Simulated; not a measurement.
**BeTe: how the settings move a relaxation**

How sensitive is a relaxation of BeTe to its settings? A reference run comes first, then two runs with altered input.

The COD entry's cell or inner coordinates are ideal or old and differ from later refinements, so a difference from it is no clean test against experiment.

Program: an electronic-structure code. Level of theory: reference: DFT, r2SCAN, PAW with the program's default frozen-core files, scalar-relativistic; relaxation of cell and atoms. These are calculated values, not measurements.

## (1) The structure to begin with

Symmetry: F-43m, No. 216, cubic system. The conventional cell has a = 5.657 Å, b = 5.657 Å, c = 5.657 Å, α = 90.00°, β = 90.00°, γ = 90.00°. Be (site symmetry -43m) has 4 Te at 2.45 Å as nearest neighbours. Te (site symmetry -43m) has 4 Be at 2.45 Å as nearest neighbours.

As a file:

```cif
data_structure
_symmetry_space_group_name_H-M 'P 1'
_symmetry_Int_Tables_number 1
_cell_length_a 4.0000
_cell_length_b 4.0000
_cell_length_c 4.0000
_cell_angle_alpha 60.000
_cell_angle_beta 60.000
_cell_angle_gamma 60.000
_cell_volume 45.25
loop_
_atom_site_label
_atom_site_type_symbol
_atom_site_fract_x
_atom_site_fract_y
_atom_site_fract_z
_atom_site_occupancy
Be1 Be 0.00000 0.00000 0.00000 1
Te1 Te 0.75000 0.75000 0.75000 1
```

## (2) Reference

input.yaml reads:

```yaml
crystal:
  lattice:
    - [0.0, 2.82840529688, 2.82840529688]
    - [2.82840529688, 0.0, 2.82840529688]
    - [2.82840529688, 2.82840529688, 0.0]
  atoms:
    - { symbol: Be, position: [0.0, 0.0, 0.0] }
    - { symbol: Te, position: [0.75, 0.75, 0.75] }
kpoints:
  mp_grid: { grid: [8, 8, 8] }
scf:
  occupations: { method: fixed }
hamiltonian:
  xc: r2scan
  pseudopotentials: { kind: paw }
relax:
  f_tol: 0.002
  max_steps: 80
  cell: { p_target: 5 }
output:
  forces: true
  stress: true
  write_density: true
  write_potential: true
  elf: true
  volumetric_format: npy
```

The run is started by

```sh
$ dft run input.yaml --threads 1 --pin off --max-ram 2560MiB --backend cpu --events-out ev --progress --plain --runs-dir out
```

From the output:

```text
[...]
Basis set: ecut = 500 eV, 1139 PW (Γ), exchange–correlation on 120×120×120 points (64 copies of the dense FFT grid, shifted against one another)
[...]
k-points: 29 of 512 (time reversal used)
[...]
SCF iter   1: F=—  HF=-7089.057174 eV  |F-HF|=—  |Δ(HF+E_count)|=         —  Δρ=3.81e-3  dr2=1.07e-2  dr2_τ=1.63e-2  ethr=1.77e-3  ⟨swp⟩=4.8  Hψ=2035  notcnv=0  defer=41
preconditioner: auto → none  [insulator: Δε(μ)=2.329 eV  Ē_g=10.937 eV  n_scr=14 (ndim 8)  ℏωp=15.6 eV  f_vac=0.011  ε∞_Penn≈3.0]
SCF iter   2: F=—  HF=-7089.088851 eV  |F-HF|=—  |Δ(HF+E_count)|=   3.17e-2  Δρ=1.72e-3  dr2=1.03e-3  dr2_τ=3.42e-5  ethr=5.93e-5  ⟨swp⟩=2.9  Hψ=834  notcnv=0  defer=53
[...]
relax step   1: F+E_penalty+E_count = -7089.08939220 eV  Δ(F+E_penalty+E_count) = +0.000e0 eV  max|allowed force component| = 1.498e-16 eV/Å  Δτ_max = 0.0000 Å  P = +0.013 GPa  Ω = 45.254 Å³  (6 SCF iters, dr2 threshold 1.00e-7 eV, accepted)
[...]
Basis set: ecut = 500 eV, 965 PW (Γ), exchange–correlation on 120×120×120 points (64 copies of the dense FFT grid, shifted against one another)
[...]
relax step   2: F+E_penalty+E_count = -7088.94908262 eV  Δ(F+E_penalty+E_count) = +1.403e-1 eV  max|allowed force component| = 3.469e-17 eV/Å  Δτ_max = 0.0000 Å  P = +9.430 GPa  Ω = 39.965 Å³  energy of the carried Pulay correction = +4.699e-4 eV  (6 SCF iters
[...]
Basis set: ecut = 500 eV, 1067 PW (Γ), exchange–correlation on 120×120×120 points (64 copies of the dense FFT grid, shifted against one another)
[...]
relax step   3: F+E_penalty+E_count = -7089.04920812 eV  Δ(F+E_penalty+E_count) = -1.001e-1 eV  max|allowed force component| = 2.718e-17 eV/Å  Δτ_max = 0.0000 Å  P = +4.608 GPa  Ω = 42.290 Å³  energy of the carried Pulay correction = +2.563e-4 eV  (5 SCF iters
[...]
relax step   4: F+E_penalty+E_count = -7089.04327666 eV  Δ(F+E_penalty+E_count) = +5.931e-3 eV  max|allowed force component| = 5.493e-17 eV/Å  Δτ_max = 0.0000 Å  P = +4.974 GPa  Ω = 42.091 Å³  energy of the carried Pulay correction = +2.741e-4 eV  (4 SCF iters
[...]
SCF iter   4: F=—  HF=-7089.043039 eV  |F-HF|=—  |Δ(HF+E_count)|=   2.10e-9  Δρ=3.49e-7  dr2=2.07e-11  dr2_τ=2.46e-12  ethr=4.52e-12  ⟨swp⟩=2.8  Hψ=635  notcnv=0  defer=43
SCF iter   5: F=-7089.043039 eV  HF=-7089.043039 eV  |F-HF|=4.55e-12  |Δ(HF+E_count)|=  8.91e-11  Δρ=7.24e-8  dr2=2.58e-12  dr2_τ=6.01e-14  ethr=1.00e-12  ⟨swp⟩=9.2  Hψ=2047  notcnv=0
[...]
relax step   5: F+E_penalty+E_count = -7089.04303924 eV  Δ(F+E_penalty+E_count) = +2.374e-4 eV  max|allowed force component| = 1.966e-17 eV/Å  Δτ_max = 0.0000 Å  P = +4.970 GPa  Ω = 42.091 Å³  stress off target by 2.98e-2 GPa  SCF on the basis re-selected at t
[...]
SCF converged after 5 iterations
Free energy (F): -7089.043039 eV
[...]
E sigma→0 (E₀):  -7089.043039 eV
Fermi energy:    8.080839 eV
[...]
  P = ⅓ Tr σ = 4.9702 GPa (49.702 kbar)
[...]
--- Relaxed structure (4 steps of the walk, 4 accepted, 1 SCFs on fresh bases) ---
[...]
```

It took 30 s on 1 thread of Arm Neoverse N1, shared host; peak memory 0.43 GiB.

## (3) Changed: occupations.method methfessel_paxton, occupations.width 0.15, preconditioner ldos

input.yaml: that of step 2 with these lines changed.

```diff
@@ -11,3 +11,4 @@
 scf:
-  occupations: { method: fixed }
+  occupations: { method: methfessel_paxton, width: 0.15 }
+  mixing: { preconditioner: ldos }
 hamiltonian:
@@ -22,5 +23 @@
   stress: true
-  write_density: true
-  write_potential: true
-  elf: true
-  volumetric_format: npy
```

The run is started by

```sh
$ dft run input.yaml --threads 1 --pin off --max-ram 2560MiB --backend cpu --events-out ev --progress --plain --runs-dir out
```

The program printed, shortened:

```text
[...]
Pseudopotentials: kind: paw
Pseudopotential: Be, paw, valence charge 2, recommended cutoff 500 eV (meta_gga), Be.paw
Pseudopotential: Te, paw, valence charge 16, recommended cutoff 500 eV (meta_gga), Te.paw
Functional definition: r2SCAN
[...]
Crystal: 2 atoms, lattice volume = 45.254 Å³
Basis set: ecut = 500 eV, 1139 PW (Γ), exchange–correlation on 120×120×120 points (64 copies of the dense FFT grid, shifted against one another)
Bands: 13, of which v1, the nominal top of the filled ones, is band 9 counted from 1 (8 counted from 0)
Symmetry: 24 space group operations
Space group: F-43m (ITA 216), of the structure as read, at distance tolerance 3.6e-5 Å
k-points: 29 of 512 (time reversal used)
[...]
SCF iter   1: F=—  HF=-7089.057148 eV  |F-HF|=—  |Δ(HF+E_count)|=         —  Δρ=3.80e-3  dr2=1.07e-2  dr2_τ=1.63e-2  ethr=1.77e-3  ⟨swp⟩=5.5  Hψ=2304  notcnv=0
[...]
relax step   1: F+E_penalty+E_count = -7089.08939220 eV  Δ(F+E_penalty+E_count) = +0.000e0 eV  max|allowed force component| = 1.411e-16 eV/Å  Δτ_max = 0.0000 Å  P = +0.013 GPa  Ω = 45.254 Å³  (6 SCF iters, dr2 threshold 1.00e-7 eV, accepted)
[...]
relax step   4: F+E_penalty+E_count = -7089.04327429 eV  Δ(F+E_penalty+E_count) = +5.937e-3 eV  max|allowed force component| = 6.245e-17 eV/Å  Δτ_max = 0.0000 Å  P = +4.974 GPa  Ω = 42.091 Å³  energy of the carried Pulay correction = +2.741e-4 eV  (4 SCF iters, dr2 threshold 2.00e-7 eV, accepted)
[...]
SCF converged after 5 iterations
Stability not checked: this state was not tested for a lower state beside it, because cold or Methfessel-Paxton smearing, or corrected tetrahedra, fill the levels in a way that the test cannot read (fill_not_monotonic; see scf.lower_state_search)
Free energy (F): -7089.043037 eV
[...]
E sigma→0 (E₀):  -7089.043037 eV
Fermi energy:    9.176131 eV
Step filling:    the computed levels leave a gap of 2.1905 eV = 14.6 smearing widths at the electron count; against every level under it full and every level over it empty, smearing changes F+E_penalty+E_count by +3.41e-24 meV and its σ→0 estimate by -8.83e-23 meV
[...]
--- Forces (eV/Å), atoms counted from 1 ---
  atom   1  Be    -0.00000000     0.00000000     0.00000000
  atom   2  Te     0.00000000     0.00000000     0.00000000
[...]
--- Stress (GPa, compression-positive) ---
        4.970298       0.000000      -0.000000
       -0.000000       4.970298       0.000000
        0.000000       0.000000       4.970298
  P = ⅓ Tr σ = 4.9703 GPa (49.703 kbar)
--- Relaxed structure (4 steps of the walk, 4 accepted, 1 SCFs on fresh bases) ---
  F+E_penalty+E_count = -7089.04303686 eV   max|allowed force component| = 2.776e-17 eV/Å   (the final SCF, on the basis selected at the relaxed cell)
  cell:  # Å, volume = 42.0911 Å³
    - [5.225940941238539e-33, 2.76091769373747, 2.76091769373747]
    - [2.76091769373747, 1.6123667876593982e-32, 2.76091769373747]
    - [2.76091769373747, 2.76091769373747, 2.022862697059549e-32]
  atoms:
    - { symbol: Be, position: [-1.7704032236576813e-33, 2.893928346363517e-34, 4.369264366078251e-34] }
    - { symbol: Te, position: [0.75, 0.75, 0.75] }
```

It took 28 s on 1 thread of Arm Neoverse N1, shared host; peak memory 0.43 GiB.

Changing the smearing and mixing leaves the energy as it was (0.0 meV/atom).

[end of part 1 of 2]
